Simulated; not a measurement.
# Co3W: convergence and cost, part 3 of 4

Aim, for Co3W: relax the cell with several choices of dispersion correction.

DFT r2SCAN, scalar-relativistic, plane waves, PAW for the base; runs at other levels say so in their headings and inputs. Earlier steps stand in the parts before. Steps at another level of theory say so in their titles or inputs.

## Step 5: Relaxation, dispersion correction: D4

The input, input.yaml:

```yaml
crystal:
  lattice:
    - [3.5668730067, 0.0, 0.0]
    - [0.0, 3.5668730067, 0.0]
    - [0.0, 0.0, 3.5668730067]
  atoms:
    - { symbol: Co, position: [0.5, 0.5, 0.0], spin: -0.53 }
    - { symbol: Co, position: [0.5, 0.0, 0.5], spin: -0.53 }
    - { symbol: Co, position: [0.0, 0.5, 0.5], spin: -0.53 }
    - { symbol: W, position: [0.0, 0.0, 0.0], spin: 0.2 }
basis:
  ecutwfc: 500
kpoints:
  mp_grid: { grid: [12, 12, 12] }
hamiltonian:
  xc: r2scan
  dispersion: d4
scf:
  occupations: { method: gaussian, width: 0.1 }
output:
  forces: true
  stress: true
  eigenvalues: true
  populations: true
magnetization:
  spin_polarized: true
relax:
  adjacent_minimum: "off"
  f_tol: 0.01
  max_steps: 60
  cell: { stress_tol: 0.05 }
```

Started as:

```sh
$ dft run input.yaml --threads 1 --pin off --max-ram 2560MiB --backend cpu --events-out ev --progress --plain --runs-dir out
```

Output:

```text
Warning: RAYON_NUM_THREADS=1 ignored (pool sized by the plan → 1); use --threads N
Engine: dft, x86_64-unknown-linux-gnu
Pseudopotentials: kind: paw
Pseudopotential: Co, paw, valence charge 17, recommended cutoff 500 eV (meta_gga), Co.paw
Pseudopotential: W, paw, valence charge 14, recommended cutoff 500 eV (meta_gga), W.paw
Functional definition: r2SCAN
  parameter k0 = 0.174
  parameter k1 = 0.065
  parameter a1 = 4.9479
  exchange = r2scan_x(k0 = k0, k1 = k1, a1 = a1)
  correlation = r2scan_c
Crystal: 4 atoms, lattice volume = 45.380 Å³
Basis set: ecut = 500 eV, 1189 PW (Γ), exchange–correlation on 108×108×108 points (64 copies of the dense FFT grid, shifted against one another)
Bands: 41, of which v1, the nominal top of the filled ones, is band 33 counted from 1 (32 counted from 0)
Symmetry: 48 space group operations
Space group: Pm-3m (ITA 221), of the structure as read, at distance tolerance 3.6e-5 Å
Magnetic group: BNS 221.92 (UNI 1594), of the structure as read, at distance tolerance 3.6e-5 Å
k-points: 84 of 1728
Non-local potential: Co, projectors of the file, l = 0: 3, l = 1: 2, l = 2: 3, l = 3: 1
Non-local potential: W, projectors of the file, l = 0: 3, l = 1: 2, l = 2: 2, l = 3: 1
PAW form: soft (Blöchl's): semilocal exchange-correlation on the pseudo side does not see the compensation charge
PAW frozen core: Co, regenerated for the run's functional (the file was generated under x = pbe(κ = 0.804, μ = 0.2195149727645171), c = pbe(β = 0.06672455060314922))
PAW frozen core: W, regenerated for the run's functional (the file was generated under x = pbe(κ = 0.804, μ = 0.2195149727645171), c = pbe(β = 0.06672455060314922))
PAW one-centre angular grid: Co, 590 points (default); XC on 160 Gauss nodes
PAW one-centre angular grid: W, 590 points (default); XC on 160 Gauss nodes
Initial density: superposition of atomic densities (chi_scale 0.1, normalization cell)
Starting moments: Σ|m| = 1.79 μB on 4 of 4 sites
Initial wavefunctions: pseudopotential atomic-orbital guess
Functional: x = r2scan, c = r2scan; τ floored in thin density (d = 2e-4 eV/Å³)
SCF iter   1: F=—  HF=-25789.652795 eV  |F-HF|=—  |Δ(HF+E_count)|=         —  Δρ=5.92e-2 (↑5.92e-2 ↓5.47e-2)  dr2=3.37e0  dr2_τ=3.19e-2  dr2_m=1.83e-2  M=-1.054 μB ∫|m|=1.659 μB  β_m=1.00  ethr=3.10e-3  ⟨swp⟩=5.6  Hψ=22095  notcnv=0
Mixer restart at iter 1: flushing history
preconditioner: auto → Kerker (q_TF=auto, 2.897 Å⁻¹)  [metal: Δε(μ)=0.011 eV  Ē_g=6.497 eV  σ=0.100 eV  W_gap=0.06  n_scr=18 (ndim 8)  ℏωp=31.7 eV  f_vac=0.000  D(μ)=2.35/eV (n_scr^D=26)]
spin=Collinear: Kerker preconditioning applied to the charge; magnetization (m = ρ↑ − ρ↓) channel mixes plain (no charge-response kernel on spin).
SCF iter   2: F=—  HF=-25788.913288 eV  |F-HF|=—  |Δ(HF+E_count)|=   7.40e-1  Δρ=2.44e-2 (↑2.44e-2 ↓2.13e-2)  dr2=9.98e-1  dr2_τ=2.38e-2  dr2_m=6.84e-3  M=-1.023 μB ∫|m|=1.764 μB  β_m=1.00  ethr=3.10e-3  ⟨swp⟩=2.3  Hψ=11605  notcnv=0  defer=245  κ⁻¹=1.0e0(r=1)
SCF iter   3: F=—  HF=-25790.079632 eV  |F-HF|=—  |Δ(HF+E_count)|=    1.17e0  Δρ=2.04e-2 (↑2.04e-2 ↓2.00e-2)  dr2=9.58e-1  dr2_τ=2.84e-3  dr2_m=1.23e-3  M=-1.005 μB ∫|m|=1.803 μB  β_m=1.00  ethr=1.53e-3  ⟨swp⟩=2.2  Hψ=8171  notcnv=0  defer=248  κ⁻¹=1.7e-2(r=2)
SCF iter   4: F=—  HF=-25791.565349 eV  |F-HF|=—  |Δ(HF+E_count)|=    1.49e0  Δρ=1.46e-2 (↑1.43e-2 ↓1.46e-2)  dr2=6.25e-1  dr2_τ=1.26e-3  dr2_m=3.68e-4  M=-0.979 μB ∫|m|=1.835 μB  β_m=1.00  ethr=1.47e-3  ⟨swp⟩=2.9  Hψ=10646  notcnv=0  defer=247  κ⁻¹=1.0e-2(r=3)
SCF iter   5: F=—  HF=-25791.872590 eV  |F-HF|=—  |Δ(HF+E_count)|=   3.07e-1  Δρ=8.41e-3 (↑8.41e-3 ↓7.91e-3)  dr2=8.82e-2  dr2_τ=2.80e-3  dr2_m=7.75e-4  M=-0.967 μB ∫|m|=1.886 μB  β_m=1.00  ethr=9.61e-4  ⟨swp⟩=3.0  Hψ=13786  notcnv=0  defer=256  κ⁻¹=1.2e-3(r=4)
SCF iter   6: F=—  HF=-25792.026698 eV  |F-HF|=—  |Δ(HF+E_count)|=         —  Δρ=4.83e-3 (↑4.12e-3 ↓4.83e-3)  dr2=1.93e-2  dr2_τ=3.36e-4  dr2_m=3.38e-4  M=-1.005 μB ∫|m|=1.901 μB  β_m=1.00  ethr=1.36e-4  ⟨swp⟩=3.2  Hψ=13489  notcnv=0  defer=256
Mixer restart at iter 6: flushing history
SCF iter   7: F=—  HF=-25792.044848 eV  |F-HF|=—  |Δ(HF+E_count)|=   1.82e-2  Δρ=5.34e-3 (↑5.34e-3 ↓4.51e-3)  dr2=2.97e-2  dr2_τ=3.43e-4  dr2_m=1.07e-4  M=-1.012 μB ∫|m|=1.913 μB  β_m=1.00  ethr=2.97e-5  ⟨swp⟩=1.0  Hψ=6888  notcnv=0  defer=256  κ⁻¹=1.0e0(r=1)
SCF iter   8: F=—  HF=-25792.018686 eV  |F-HF|=—  |Δ(HF+E_count)|=   2.62e-2  Δρ=6.82e-3 (↑6.82e-3 ↓5.76e-3)  dr2=3.95e-2  dr2_τ=4.73e-4  dr2_m=2.05e-4  M=-1.003 μB ∫|m|=1.898 μB  β_m=1.00  ethr=2.97e-5  ⟨swp⟩=2.0  Hψ=7489  notcnv=0  defer=256  κ⁻¹=5.0e-1(r=2)
SCF iter   9: F=—  HF=-25792.061475 eV  |F-HF|=—  |Δ(HF+E_count)|=   4.28e-2  Δρ=2.19e-3 (↑2.19e-3 ↓1.83e-3)  dr2=7.63e-3  dr2_τ=2.04e-5  dr2_m=3.49e-5  M=-1.021 μB ∫|m|=1.932 μB  β_m=1.00  ethr=2.97e-5  ⟨swp⟩=2.0  Hψ=13517  notcnv=0  defer=256  κ⁻¹=4.3e-3(r=3)
SCF iter  10: F=—  HF=-25792.062100 eV  |F-HF|=—  |Δ(HF+E_count)|=   6.25e-4  Δρ=1.13e-3 (↑1.13e-3 ↓8.13e-4)  dr2=1.47e-3  dr2_τ=7.66e-6  dr2_m=1.76e-5  M=-1.023 μB ∫|m|=1.940 μB  β_m=1.00  ethr=1.17e-5  ⟨swp⟩=1.5  Hψ=8146  notcnv=0  defer=252  κ⁻¹=2.2e-3(r=4)
SCF iter  11: F=—  HF=-25792.062736 eV  |F-HF|=—  |Δ(HF+E_count)|=   6.37e-4  Δρ=1.97e-4 (↑1.97e-4 ↓1.23e-4)  dr2=2.30e-5  dr2_τ=3.13e-7  dr2_m=2.03e-6  M=-1.026 μB ∫|m|=1.950 μB  β_m=1.00  ethr=2.27e-6  ⟨swp⟩=2.1  Hψ=9448  notcnv=0  defer=250  κ⁻¹=3.7e-4(r=5)
SCF iter  12: F=—  HF=-25792.062761 eV  |F-HF|=—  |Δ(HF+E_count)|=   2.43e-5  Δρ=8.61e-5 (↑8.36e-5 ↓8.61e-5)  dr2=1.05e-5  dr2_τ=5.21e-8  dr2_m=8.10e-8  M=-1.027 μB ∫|m|=1.952 μB  β_m=1.00  ethr=3.53e-8  ⟨swp⟩=2.0  Hψ=12458  notcnv=0  defer=250  κ⁻¹=5.0e-5(r=6)
SCF iter  13: F=—  HF=-25792.062771 eV  |F-HF|=—  |Δ(HF+E_count)|=   1.02e-5  Δρ=4.02e-5 (↑2.31e-5 ↓4.02e-5)  dr2=1.00e-6  dr2_τ=6.81e-8  dr2_m=8.27e-8  M=-1.027 μB ∫|m|=1.954 μB  β_m=1.00  ethr=1.61e-8  ⟨swp⟩=2.0  Hψ=12357  notcnv=0  defer=250  κ⁻¹=9.5e-6(r=7)
SCF iter  14: F=—  HF=-25792.062773 eV  |F-HF|=—  |Δ(HF+E_count)|=   1.60e-6  Δρ=2.37e-5 (↑2.37e-5 ↓2.13e-5)  dr2=6.48e-7  dr2_τ=8.41e-9  dr2_m=3.79e-9  M=-1.028 μB ∫|m|=1.954 μB  β_m=1.00  ethr=1.54e-9  ⟨swp⟩=2.0  Hψ=12361  notcnv=0  defer=250  κ⁻¹=3.0e-6(r=8)
SCF iter  15: F=—  HF=-25792.062772 eV  |F-HF|=—  |Δ(HF+E_count)|=   2.69e-7  Δρ=1.57e-5 (↑1.57e-5 ↓1.16e-5)  dr2=1.95e-7  dr2_τ=3.15e-9  dr2_m=8.82e-9  M=-1.028 μB ∫|m|=1.954 μB  β_m=1.00  ethr=9.98e-10  ⟨swp⟩=2.0  Hψ=9300  notcnv=0  defer=250  κ⁻¹=1.2e-6(r=8)
SCF iter  16: F=—  HF=-25792.062772 eV  |F-HF|=—  |Δ(HF+E_count)|=   2.94e-8  Δρ=4.98e-6 (↑4.80e-6 ↓4.98e-6)  dr2=1.72e-8  dr2_τ=5.82e-10  dr2_m=4.70e-10  M=-1.027 μB ∫|m|=1.955 μB  β_m=1.00  ethr=2.99e-10  ⟨swp⟩=2.0  Hψ=12369  notcnv=0  defer=250  κ⁻¹=1.5e-7(r=8)
SCF iter  17: F=—  HF=-25792.062772 eV  |F-HF|=—  |Δ(HF+E_count)|=   4.35e-8  Δρ=3.37e-6 (↑3.37e-6 ↓3.35e-6)  dr2=8.57e-9  dr2_τ=3.80e-10  dr2_m=3.87e-10  M=-1.027 μB ∫|m|=1.955 μB  β_m=1.00  ethr=2.65e-11  ⟨swp⟩=2.0  Hψ=9669  notcnv=0  defer=250  κ⁻¹=1.8e-7(r=8)
SCF iter  18: F=-25792.062772 eV  HF=-25792.062772 eV  |F-HF|=2.16e-8  |Δ(HF+E_count)|=   5.49e-8  Δρ=5.28e-6 (↑5.28e-6 ↓2.71e-6)  dr2=2.80e-8  dr2_τ=2.35e-10  dr2_m=1.02e-9  M=-1.028 μB ∫|m|=1.955 μB  ethr=1.32e-11  ⟨swp⟩=8.2  Hψ=26351  notcnv=0
SCF 1 converged in 18 iterations: F = -25792.062772 eV  dr2 = 2.80e-8
relax step   1: F+E_penalty+E_count = -25792.06277234 eV  Δ(F+E_penalty+E_count) = +0.000e0 eV  max|allowed force component| = 1.024e-28 eV/Å  Δτ_max = 0.0000 Å  P = -2.480 GPa  Ω = 45.380 Å³  (18 SCF iters, dr2 threshold 1.00e-7 eV, accepted)
[... 21 lines left out ...]
relax step   2: F+E_penalty+E_count = -25792.06593568 eV  Δ(F+E_penalty+E_count) = -3.163e-3 eV  max|allowed force component| = 2.347e-29 eV/Å  Δτ_max = 0.0000 Å  P = -0.285 GPa  Ω = 45.044 Å³  energy of the carried Pulay correction = +2.465e-4 eV  (13 SCF iters, dr2 threshold 4.00e-7 eV, accepted)
[... 14 lines left out ...]
relax step   3: F+E_penalty+E_count = -25792.06600551 eV  Δ(F+E_penalty+E_count) = -6.982e-5 eV  max|allowed force component| = 2.051e-29 eV/Å  Δτ_max = 0.0000 Å  P = +0.006 GPa  Ω = 45.000 Å³  energy of the carried Pulay correction = +2.784e-4 eV  (10 SCF iters, dr2 threshold 2.03e-7 eV, accepted)
[... 17 lines left out ...]
relax step   4: F+E_penalty+E_count = -25792.06572285 eV  Δ(F+E_penalty+E_count) = +2.827e-4 eV  max|allowed force component| = 3.280e-29 eV/Å  Δτ_max = 0.0000 Å  P = -0.003 GPa  Ω = 45.000 Å³  stress off target by 2.81e-3 GPa  SCF on the basis re-selected at this cell (its energy is not comparable with the rows above)  (13 SCF iters)
basis re-selected at this cell: Δ(F+E_penalty+E_count) = +2.827e-4 eV, ΔP = -0.008 GPa vs the last step (what re-selecting the basis moved, of the pressure what is left beyond the Pulay correction that the steps carried, after the strain that the cell walked since its last selection, with what the two solves' SCF thresholds leave and, on support functions, any second-order correction that the steps lacked; it is no measure of the basis error at this ecutwfc). This SCF's stress stands 2.81e-3 GPa from its target on what of the cell is left free (relax.cell.stress_tol is 5.00e-2 GPa) and its largest allowed force component is 3.28e-29 eV/Å (relax.f_tol is 1.00e-2 eV/Å): within both
SCF converged after 13 iterations
Stability not checked: this state was not tested for a lower state beside it, because the mixer in use, unlike msr1, does not test its closes by its own steps (another_mixer; see scf.mixing.algorithm and scf.lower_state_search)
Magnetization: -1.0184 μB (31.9908 up, 33.0092 down)
Absolute magnetization: 1.9244 μB (∫|ρ↑−ρ↓|, with the PAW one-centre terms)
Spin contamination: 0.0996 ħ² per cell (⟨S²⟩ above its minimum at these occupations)
Per-site moments (μB) at R_I (Å): [(-0.4758274357423404, 1.0374828849529674), (-0.4758274357423401, 1.0374828849529674), (-0.47582743574234054, 1.0374828849529674), (0.1743603292242479, 1.0374828849529674)]
Free energy (F): -25792.065723 eV
Harris-Foulkes:  -25792.065723 eV  (|F-HF|=0.00e0)
Internal energy: -25792.059442 eV  (E = F + TS)
E sigma→0 (E₀):  -25792.062583 eV
Entropy (-TS):   -0.006280 eV (-1.570 meV/atom)
Fermi energy:    21.723012 eV
--- Per-component energies (eV) ---
  E_band       = -765.109483
  E_kinetic    = 1825.725053
  E_local      = -9115.141662  (includes V_loc(G=0)·N_el)
  E_nonlocal   = 1367.009400
  E_hartree    = 3856.344817
  E_xc         = -725.864832
  E_vxc        = -955.857986  (∫ρ·V_xc dr)
  E_paw        = -13164.534994  (= ΣΔE_a)
  E_vpaw       = -1657.658061  (= ΣTr[D̂ρ^β])
  E_aug_tail   = 0.000064  (compensation charges beyond the density's cutoff)
  E_vtau       = 58.124037  (kinetic-family band-sum trace: ∫τ·v_τ [+ j·A + Jᵃ·Aᵃ] dr)
  E_ewald      = -9833.442165
  E_disp       = -0.681554  (pairwise vdW)
  E_core_change = -1.473567  (= ΣΔE_core)
  E_smearing   = -0.006280  (= −TS)
  E_closure    = -0.000000  (closes the sum)
  Σ components = -25792.065723   (vs F -25792.065723, Δ=0.00e0)
--- Forces (eV/Å), atoms counted from 1 ---
  atom   1  Co    -0.00000000    -0.00000000     0.00000000
  atom   2  Co    -0.00000000    -0.00000000     0.00000000
  atom   3  Co    -0.00000000    -0.00000000     0.00000000
  atom   4  W      0.00000000     0.00000000    -0.00000000
  max |Σ_I F_I| component: 5.84e-29 eV/Å
--- Stress (GPa, compression-positive) ---
       -0.002813       0.000000      -0.000000
        0.000000      -0.002813      -0.000000
       -0.000000      -0.000000      -0.002813
  P = ⅓ Tr σ = -0.0028 GPa (-0.028 kbar)
--- Band table (eV; the first three rows and the last of 168) ---
  k-point 0 ↑: bands = ["-76.5846", "-76.5352", "-76.5352", "-54.8561", "-38.5380", "-38.5380", "-38.5380", "-38.4632", "-38.4632", "-38.4632", "-38.1964", "-38.1964", "-38.1964", "-18.4563", "-18.4563", "-18.4563", "11.3213", "15.2547", "15.2547", "16.8242", "16.8242", "16.8242", "16.8589", "19.9788", "19.9788", "19.9788", "21.0852", "21.0852", "21.9092", "22.6542", "22.6542", "22.6542", "23.6941", "23.6941", "24.1727", "24.1727", "24.1727", "25.0262", "25.0262", "25.0262", "32.5449"]
[... 3 lines left out ...]
--- Relaxed structure (3 steps of the walk, 3 accepted, 1 SCFs on fresh bases) ---
  F+E_penalty+E_count = -25792.06572285 eV   max|allowed force component| = 3.280e-29 eV/Å   (the final SCF, on the basis selected at the relaxed cell)
  cell:  # Å, volume = 45.0004 Å³
    - [3.5569027069829136, -6.419766481290786e-35, -9.62964972193618e-35]
    - [9.62964972193618e-35, 3.5569027069829136, 0.0]
    - [-9.62964972193618e-35, 0.0, 3.5569027069829136]
  atoms:
    - { symbol: Co, position: [0.5, 0.5, 8.788234390420737e-39] }
    - { symbol: Co, position: [0.5, 3.55923492784505e-37, 0.5] }
    - { symbol: Co, position: [-1.7576468780429868e-38, 0.5, 0.5] }
    - { symbol: W, position: [-1.7576468784138979e-38, -4.877470086395721e-37, 8.788234390422957e-39] }
--- Löwdin populations: 4 sites ---
  site symbol       q [e]    m [muB]
     0     Co     16.7626    -0.4756
     1     Co     16.7626    -0.4756
     2     Co     16.7626    -0.4756
     3      W     13.9268     0.2950
  spilling = 0.012083 (of n_electrons = 65.000000)
```

Wall time 2.6 min (1 thread of Intel Xeon Platinum 8488C (Sapphire Rapids), shared host); peak memory 0.74 GiB.

The steps of the relaxation:

```csv
step,energy from step 1 (eV/cell),largest force component (eV/Å),pressure (GPa),volume (Å³)
1,0.0000,0.0000,-2.48,45.38
2,-0.0032,0.0000,-0.29,45.04
3,-0.0032,0.0000,0.01,45.00
4,-0.0030,0.0000,0.00,45.00
```

Step 1 is the start. Step 4 repeats the geometry before it on a plane-wave basis chosen anew for that cell, so its energy need not be comparable with the rows above.

|  | before | after | change |
| --- | --- | --- | --- |
| a (Å) | 3.567 | 3.557 | -0.3 % |
| b (Å) | 3.567 | 3.557 | -0.3 % |
| c (Å) | 3.567 | 3.557 | -0.3 % |
| volume (Å³/atom) | 11.34 | 11.25 | -0.8 % |
| shortest distance (Å) | 2.522 | 2.515 | -0.3 % |
| space group (0.01 Å) | Pm-3m | Pm-3m | same |

Forces and stress were held to the start's 48 operations: a distortion of lower symmetry was not tested.

Read-out: -6448.0156 eV/atom at zero smearing, volume 11.25 Å³/atom and no gap on the mesh. Site moments in spheres: Co -0.48 (×3), W +0.17 μB; cell moment -1.02 μB.

(Continued in part 4 of 4.)
